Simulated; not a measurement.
# Ga: stress in a strained cell

Aim: deform Ga (zz strain of -2 %) and compute stress, forces and field gradients with LAPW, PAW and all-electron datasets made for the crystal.

Method: DFT LDA, scalar-relativistic.

### Step 1. The starting structure

The structure is orthorhombic, space group Cmcm (No. 63). The conventional cell has a = 2.900 Å, b = 8.130 Å, c = 3.170 Å, α = 90.00°, β = 90.00°, γ = 90.00°. Ga (site symmetry m2m) has 8 Ga at 2.68 to 2.90 Å as nearest neighbours.

As a file:

```cif
data_structure
_symmetry_space_group_name_H-M 'P 1'
_symmetry_Int_Tables_number 1
_cell_length_a 4.3159
_cell_length_b 4.3159
_cell_length_c 3.1700
_cell_angle_alpha 90.000
_cell_angle_beta 90.000
_cell_angle_gamma 140.737
_cell_volume 37.37
loop_
_atom_site_label
_atom_site_type_symbol
_atom_site_fract_x
_atom_site_fract_y
_atom_site_fract_z
_atom_site_occupancy
Ga1 Ga 0.86700 0.13300 0.25000 1
Ga2 Ga 0.13300 0.86700 0.75000 1
```

Atoms are numbered in the order of the input: Ga1, Ga2.

### Step 2. The deformed structure

Space group Cmcm before, Cmcm after.

### Step 3. LAPW, all electrons

File input.yaml:

```yaml
crystal:
  lattice:
    - [1.45, -4.065, 0.0]
    - [1.45, 4.065, 0.0]
    - [0.0, 0.0, 3.1066]
  atoms:
    - { symbol: Ga, position: [0.867, 0.133, 0.25] }
    - { symbol: Ga, position: [0.133, 0.867, 0.75] }
kpoints:
  mp_grid: { grid: [12, 12, 10] }
  band_path:
    path:
      - [0.0, 0.0, 0.0]
      - [-0.5, 0.5, 0.0]
      - [-0.2818093587, 0.7181906413, 0.0]
      - [0.2818093587, 0.2818093587, 0.0]
      - [0.0, 0.0, 0.0]
      - [0.0, 0.0, 0.5]
      - [0.2818093587, 0.2818093587, 0.5]
      - [-0.2818093587, 0.7181906413, 0.5]
      - [-0.5, 0.5, 0.5]
    npoints: 5
scf:
  occupations: { method: fermi_dirac, width: 0.08 }
hamiltonian:
  xc: lda
  pseudopotentials: { kind: all_electron, lapw: { basis_error: 0.001 } }
output:
  forces: true
  stress: true
  eigenvalues: true
```

Started as:

```console
> dft run input.yaml --threads 1 --pin off --max-ram 3072MiB --backend cpu --events-out ev --progress --plain --runs-dir out
```

The program printed, shortened:

```text
LAPW: plane waves up to 8.301 Å⁻¹, error target 1.0e-3 eV per atom; small_component_spin mean_spin; Ga in spheres of 1.331 Å, 21 of its electrons in bands, Dirac shells []
[...]
Pseudopotentials: kind: all_electron
Pseudopotential: Ga, LAPW, valence charge 21, Koelling and Harmon's equation, gaussian nucleus
Functional definition: SPW92
[...]
Crystal: 2 atoms, lattice volume = 36.622 Å³
Basis set: ecut = 262.5096657815368 eV, 341 PW (Γ), FFT grids on a1+a2, a2, a3, exchange–correlation at level 2
Bands: 26, of which v1, the nominal top of the filled ones, is band 21 counted from 1 (20 counted from 0)
Symmetry: 8 space group operations
Space group: Cmcm (ITA 63), of the structure as read, at distance tolerance 3.3e-5 Å
k-points: 258 of 1440
[...]
SCF iter   1: F=—  HF=-105647.829906 eV  |F-HF|=—  |Δ(HF+E_count)|=         —  Δρ=1.26e-2  dr2=3.89e-2  ethr=9.21e-5  ⟨swp⟩=3.0  Hψ=45061  notcnv=0
[...]
SCF iter   8: F=-105647.742281 eV  HF=-105647.742281 eV  |F-HF|=3.93e-9  |Δ(HF+E_count)|=   8.11e-8  Δρ=6.90e-6  dr2=1.74e-8  ethr=8.12e-10  ⟨swp⟩=2.0  Hψ=18920  notcnv=0
[...]
NSCF: frozen V_eff on 41 k-points
SCF converged after 8 iterations
Free energy (F): -105647.742281 eV
[...]
E sigma→0 (E₀):  -105647.733873 eV
Entropy (-TS):   -0.016816 eV (-8.408 meV/atom)
Fermi energy:    11.908929 eV
[...]
--- Forces (eV/Å), atoms counted from 1 ---
  atom   1  Ga    -0.00000000     0.19366440     0.00000000
  atom   2  Ga     0.00000000    -0.19366440    -0.00000000
[...]
--- Stress (GPa, compression-positive) ---
       -5.196047       0.000000       0.000000
        0.000000      -1.887200      -0.000000
        0.000000      -0.000000      -1.096725
  P = ⅓ Tr σ = -2.7267 GPa (-27.267 kbar)
--- Band table (eV; the first three rows and the last of 258) ---
  k-point 0: bands = ["-131.0358", "-131.0348", "-82.2673", "-82.2625", "-82.2573", "-82.2564", "-82.2497", "-82.2403", "-3.3589", "-3.3190", "-3.2516", "-3.2350", "-3.0456", "-3.0209", "-2.9946", "-2.9867", "-2.9750", "-2.8102", "0.4966", "9.4921", "10.1755", "15.1725", "18.9964", [...]
[...]
```

Wall time 59 s (1 thread of Arm Neoverse V1, shared host); peak memory 0.63 GiB.

In short: pressure -2.73 GPa; no gap; largest force 0.194 eV/Å.

### Step 4. PAW on the default files

File input.yaml:

```yaml
crystal:
  lattice:
    - [1.45, -4.065, 0.0]
    - [1.45, 4.065, 0.0]
    - [0.0, 0.0, 3.1066]
  atoms:
    - { symbol: Ga, position: [0.867, 0.133, 0.25] }
    - { symbol: Ga, position: [0.133, 0.867, 0.75] }
kpoints:
  mp_grid: { grid: [12, 12, 10] }
scf:
  occupations: { method: fermi_dirac, width: 0.08 }
hamiltonian:
  xc: lda
  pseudopotentials: { kind: paw }
output:
  forces: true
  stress: true
  eigenvalues: true
  efg: { contact_densities: true }
```

Started as:

```console
> dft run input.yaml --threads 1 --pin off --max-ram 3072MiB --backend cpu --events-out ev --progress --plain --runs-dir out
```

The program printed, shortened:

```text
[...]
Pseudopotentials: kind: paw
Pseudopotential: Ga, paw, valence charge 13, recommended cutoff 420 eV (normal)
Functional definition: SPW92
[...]
Crystal: 2 atoms, lattice volume = 36.622 Å³
Basis set: ecut = 420 eV, 711 PW (Γ)
Bands: 17, of which v1, the nominal top of the filled ones, is band 13 counted from 1 (12 counted from 0)
Symmetry: 8 space group operations
Space group: Cmcm (ITA 63), of the structure as read, at distance tolerance 3.3e-5 Å
k-points: 258 of 1440
[...]
SCF iter   1: F=—  HF=-7413.863094 eV  |F-HF|=—  |Δ(HF+E_count)|=         —  Δρ=5.99e-3  dr2=4.94e-3  ethr=1.77e-3  ⟨swp⟩=5.2  Hψ=20294  notcnv=0
[...]
SCF iter   8: F=-7413.860661 eV  HF=-7413.860661 eV  |F-HF|=6.87e-9  |Δ(HF+E_count)|=   2.24e-7  Δρ=3.88e-6  dr2=2.74e-9  ethr=3.85e-10  ⟨swp⟩=5.1  Hψ=18746  notcnv=0
[...]
SCF converged after 8 iterations
Free energy (F): -7413.860661 eV
[...]
  atom   1  Ga     0.00000000     0.19452780    -0.00000000
  atom   2  Ga    -0.00000000    -0.19452780     0.00000000
[...]
--- Stress (GPa, compression-positive) ---
       -5.236192       0.000000       0.000000
        0.000000      -1.940358      -0.000000
        0.000000      -0.000000      -1.142645
  P = ⅓ Tr σ = -2.7731 GPa (-27.731 kbar)
--- PAW observables at the nuclei: V_zz in 10²¹ V/m², potentials from the cell's mean, atoms counted from 1 ---
  atom   1  Ga V_zz =    -2.870778   η = 0.1301   by run symmetry: allowed
            electrostatic potential = -4133.350680 V   contact ρ = 186492.650018 e/Å³
  atom   2  Ga V_zz =    -2.870778   η = 0.1301   by run symmetry: allowed
            electrostatic potential = -4133.350680 V   contact ρ = 186492.650018 e/Å³
--- Band table (eV; the first three rows and the last of 258) ---
  k-point 0: bands = ["-5.4998", "-5.4599", "-5.3924", "-5.3755", "-5.1866", "-5.1626", "-5.1356", "-5.1282", "-5.1167", "-4.9520", "-1.6254", "7.3656", "8.0533", "13.0469", "16.8686", "17.3951", "18.3425"]
[...]
```

Wall time 11 s (1 thread of Arm Neoverse V1, shared host); peak memory 0.42 GiB.

In short: pressure -2.77 GPa; no gap; largest force 0.195 eV/Å; Vzz Ga1 -2.87 (η = 0.13) (10²¹ V/m²).

### Step 5. All-electron PAW on datasets made for the crystal

input.yaml, as its differences from that of step 4:

```diff
@@ -14,3 +14,3 @@
   xc: lda
-  pseudopotentials: { kind: paw }
+  pseudopotentials: { kind: all_electron, datasets: crystal }
 output:
```

Started as:

```console
> dft run input.yaml --threads 1 --pin off --max-ram 3072MiB --backend cpu --events-out ev --progress --plain --runs-dir out
```

The program printed:

```text
hamiltonian.pseudopotentials.datasets: crystal makes datasets for this crystal and solves the spheres of its atoms anew in each pass: cutoff 260.0 eV, the density's 1040.0 eV; for an error of 0.50 meV an atom under PBE, 1.0 meV for the cell; an energy difference from a run of another recipe may be off by several times the error for the cell, under r2SCAN by more, where some 0.1 meV an atom stays at smaller errors; Ga in spheres of 1.328 Å, 13 of its electrons in bands
Engine: dft
Pseudopotentials: kind: all_electron
Pseudopotential: Ga, paw, valence charge 13, recommended cutoff 260 eV (normal), Koelling and Harmon's equation, gaussian nucleus
Functional definition: SPW92
  exchange = slater_x
  correlation = pw_c
Crystal: 2 atoms, lattice volume = 36.622 Å³
Basis set: ecut = 260 eV, 341 PW (Γ)
Bands: 17, of which v1, the nominal top of the filled ones, is band 13 counted from 1 (12 counted from 0)
Symmetry: 8 space group operations
Space group: Cmcm (ITA 63), of the structure as read, at distance tolerance 3.3e-5 Å
k-points: 258 of 1440
Non-local potential: Ga, projectors of the file, l = 0: 1, l = 1: 1, l = 2: 2
PAW form: soft (Blöchl's): semilocal exchange-correlation on the pseudo side does not see the compensation charge
PAW one-centre angular grid: Ga, 590 points (default); XC on its mesh's 1905 points in the sphere
Initial density: superposition of atomic densities (neutral atoms: chi_scale 0, normalization atom)
Initial wavefunctions: pseudopotential atomic-orbital guess
Functional: x = slater, c = lda
iter 1 solved again at ethr=5.39e-4 eV; its pass at ethr=1.00e-1 eV (dr2=1.40e-1 eV) is discarded
SCF iter   1: F=—  HF=-105647.792785 eV  |F-HF|=—  |Δ(HF+E_count)|=         —  Δρ=1.91e-2  dr2=1.29e-1  ethr=5.39e-4  ⟨swp⟩=3.9  Hψ=22752  notcnv=0
preconditioner: auto → Kerker (q_TF=auto, 2.577 Å⁻¹)  [metal: Δε(μ)=0.023 eV  Ē_g=16.732 eV  σ=0.080 eV  W_gap=0.07  n_scr=12 (ndim 8)  ℏωp=31.3 eV  f_vac=0.000  D(μ)=0.79/eV (n_scr^D=2)]
SCF iter   2: F=—  HF=-105647.757631 eV  |F-HF|=—  |Δ(HF+E_count)|=   3.52e-2  Δρ=1.23e-2  dr2=5.41e-2  ethr=4.97e-4  ⟨swp⟩=2.0  Hψ=7840  notcnv=0  defer=3
iter 3 solved again at ethr=1.98e-5 eV; its pass at ethr=2.08e-4 eV (dr2=5.16e-3 eV) is discarded
SCF iter   3: F=—  HF=-105647.744829 eV  |F-HF|=—  |Δ(HF+E_count)|=   1.28e-2  Δρ=3.71e-3  dr2=5.17e-3  ethr=1.98e-5  ⟨swp⟩=2.0  Hψ=17979  notcnv=0
SCF iter   4: F=—  HF=-105647.743336 eV  |F-HF|=—  |Δ(HF+E_count)|=   1.49e-3  Δρ=1.53e-3  dr2=8.65e-4  ethr=1.98e-5  ⟨swp⟩=3.0  Hψ=10167  notcnv=0
SCF iter   5: F=—  HF=-105647.742979 eV  |F-HF|=—  |Δ(HF+E_count)|=   3.56e-4  Δρ=1.06e-3  dr2=4.43e-4  ethr=3.33e-6  ⟨swp⟩=2.0  Hψ=9422  notcnv=0  defer=2
SCF iter   6: F=—  HF=-105647.742766 eV  |F-HF|=—  |Δ(HF+E_count)|=   2.14e-4  Δρ=2.22e-4  dr2=2.08e-5  ethr=1.70e-6  ⟨swp⟩=3.0  Hψ=10020  notcnv=0
SCF iter   7: F=—  HF=-105647.742756 eV  |F-HF|=—  |Δ(HF+E_count)|=   9.35e-6  Δρ=2.66e-5  dr2=3.30e-7  ethr=8.01e-8  ⟨swp⟩=3.0  Hψ=11182  notcnv=0
SCF iter   8: F=—  HF=-105647.742756 eV  |F-HF|=—  |Δ(HF+E_count)|=   7.24e-8  Δρ=8.56e-6  dr2=3.47e-8  ethr=1.27e-9  ⟨swp⟩=2.5  Hψ=8059  notcnv=0
SCF iter   9: F=-105647.742756 eV  HF=-105647.742756 eV  |F-HF|=1.16e-10  |Δ(HF+E_count)|=   4.21e-8  Δρ=1.78e-6  dr2=1.16e-9  ethr=1.33e-10  ⟨swp⟩=3.0  Hψ=11253  notcnv=0
37 of the run's printed levels, from 15.94 eV on, may lie off, as they stand: their residual norms reach 0.017 eV (residual_norms_ev in the JSON report holds each one's)
SCF 1 converged in 9 iterations: F = -105647.742757 eV  dr2 = 1.16e-9
  Residual-converged pass: ⟨swp⟩=2.0  Hψ=5111  notcnv=0  max |occ|·‖R‖ = 5.3e-6 eV (tolerance 5.3e-6 eV)  dr2=1.16e-9  dr2_onsite=1.69e-10  max |Δocc| = 7.5e-8
SCF converged after 9 iterations
Free energy (F): -105647.742757 eV
Harris-Foulkes:  -105647.742757 eV  (|F-HF|=1.16e-10)
Internal energy: -105647.725941 eV  (E = F + TS)
E sigma→0 (E₀):  -105647.734349 eV
Entropy (-TS):   -0.016815 eV (-8.408 meV/atom)
Past the cutoff: the bands carry plane waves up to 1.75 times it, of which those up to 1.5 times it add -0.000201 eV an atom, each by itself; the spheres take 0.000405 eV an atom off the energy for waves past 1.75 times it
By the cutoff:   a pressure is off by up to 0.008 GPa (1.2 times the spheres' own share and the shells' term, over an atom's volume, and 0.004 GPa: a bound that held against runs at twice the plane waves)
Past the cutoffs: a stress includes 0.0013 GPa for waves and charges beyond them, in addition to the slope of what the spheres take
In the spheres:  the bands' charges fall short by 2.3e-6 e at most (sound up to 1e-3)
Fermi energy:    11.908965 eV
--- Per-component energies (eV) ---
  The terms above E_closure are by the made datasets' own strengths, without shells solved beside the bands.
--- Forces (eV/Å), atoms counted from 1 ---
  atom   1  Ga     0.00000000     0.19366663    -0.00000000
  atom   2  Ga    -0.00000000    -0.19366663     0.00000000
  max |Σ_I F_I| component: 2.78e-17 eV/Å
--- Stress (GPa, compression-positive) ---
       -5.199085       0.000000       0.000000
        0.000000      -1.887866      -0.000000
        0.000000      -0.000000      -1.098694
  P = ⅓ Tr σ = -2.7285 GPa (-27.285 kbar)
--- PAW observables at the nuclei: V_zz in 10²¹ V/m², potentials from the cell's mean, atoms counted from 1 ---
  atom   1  Ga V_zz =    -2.870430   η = 0.1259   by run symmetry: allowed
            electrostatic potential = -4129.927996 V   contact ρ = 186559.265209 e/Å³
  atom   2  Ga V_zz =    -2.870430   η = 0.1259   by run symmetry: allowed
            electrostatic potential = -4129.927996 V   contact ρ = 186559.265209 e/Å³
--- Band table (eV; the first three rows and the last of 258) ---
  k-point 0: bands = ["-3.3585", "-3.3190", "-3.2513", "-3.2352", "-3.0459", "-3.0203", "-2.9948", "-2.9868", "-2.9743", "-2.8103", "0.4967", "9.4920", "10.1756", "15.1726", "18.9964", "19.5221", "20.4695"]
  k-point 1: bands = ["-3.3375", "-3.3298", "-3.2495", "-3.2173", "-3.0637", "-3.0521", "-2.9853", "-2.9669", "-2.9603", "-2.8278", "0.6545", "9.6780", "10.1915", "13.7121", "19.6704", "20.6054", "20.8452"]
  k-point 2: bands = ["-3.3456", "-3.2797", "-3.2492", "-3.1798", "-3.0969", "-3.0930", "-2.9846", "-2.9368", "-2.9363", "-2.8728", "1.1312", "9.7875", "10.2287", "12.0925", "19.9159", "19.9604", "20.1032"]
  k-point 257: bands = ["-3.2928", "-3.2928", "-3.1937", "-3.1937", "-3.0687", "-3.0687", "-2.9886", "-2.9886", "-2.9365", "-2.9365", "6.3282", "6.3282", "7.6418", "7.6418", "21.4287", "21.4287", "23.2126"]
  guard bands above this table: 0 of the run's 17 bands, where the rule asks 2: the bands that hold charge and the lowest empty level above them stay in the table. A level can be missing at the table's top as with no guard band: raise scf.n_extra_bands
```

Wall time 54 s (1 thread of Arm Neoverse V1, shared host); peak memory 0.59 GiB.

This run gives: pressure -2.73 GPa; largest force 0.194 eV/Å; Vzz Ga1 -2.87 (η = 0.13) (10²¹ V/m²).

### Step 6. Side by side

Stress (GPa, compression positive):

```
          method     xx     yy     zz    yz    xz    xy
            LAPW  -5.20  -1.89  -1.10  0.00  0.00  0.00
             PAW  -5.24  -1.94  -1.14  0.00  0.00  0.00
crystal datasets  -5.20  -1.89  -1.10  0.00  0.00  0.00
```

Forces (eV/Å):

```
atom  LAPW x  LAPW y  LAPW z  PAW x   PAW y  PAW z  crystal datasets x  crystal datasets y  crystal datasets z
 Ga1   0.000   0.194   0.000  0.000   0.195  0.000               0.000               0.194               0.000
 Ga2   0.000  -0.194   0.000  0.000  -0.195  0.000               0.000              -0.194               0.000
```

| method | pressure (GPa) | largest force (eV/Å) | Vzz Ga1 (10²¹ V/m²) | SCF cycles, all passes |
| --- | --- | --- | --- | --- |
| LAPW | -2.73 | 0.194 | – | 8 |
| PAW | -2.77 | 0.195 | -2.87 | 8 |
| crystal datasets | -2.73 | 0.194 | -2.87 | 9 |

### Step 7. Results

| quantity | value |
| --- | --- |
| pressure | LAPW -2.73, PAW -2.77, crystal datasets -2.73 GPa |
| largest shear or deviatoric stress (LAPW) | 2.47 GPa |

In words: The largest part of the stress beyond the pressure is 2.47 GPa in size, in the xx component; the atoms are carried along and not relaxed. No run of the undeformed cell stands beside it, so the pressure holds what the given cell had before the change. PAW: stress within 0.05 GPa of LAPW, forces within 1 meV/Å. Crystal datasets: stress within 0.01 GPa of LAPW, forces within 1 meV/Å.
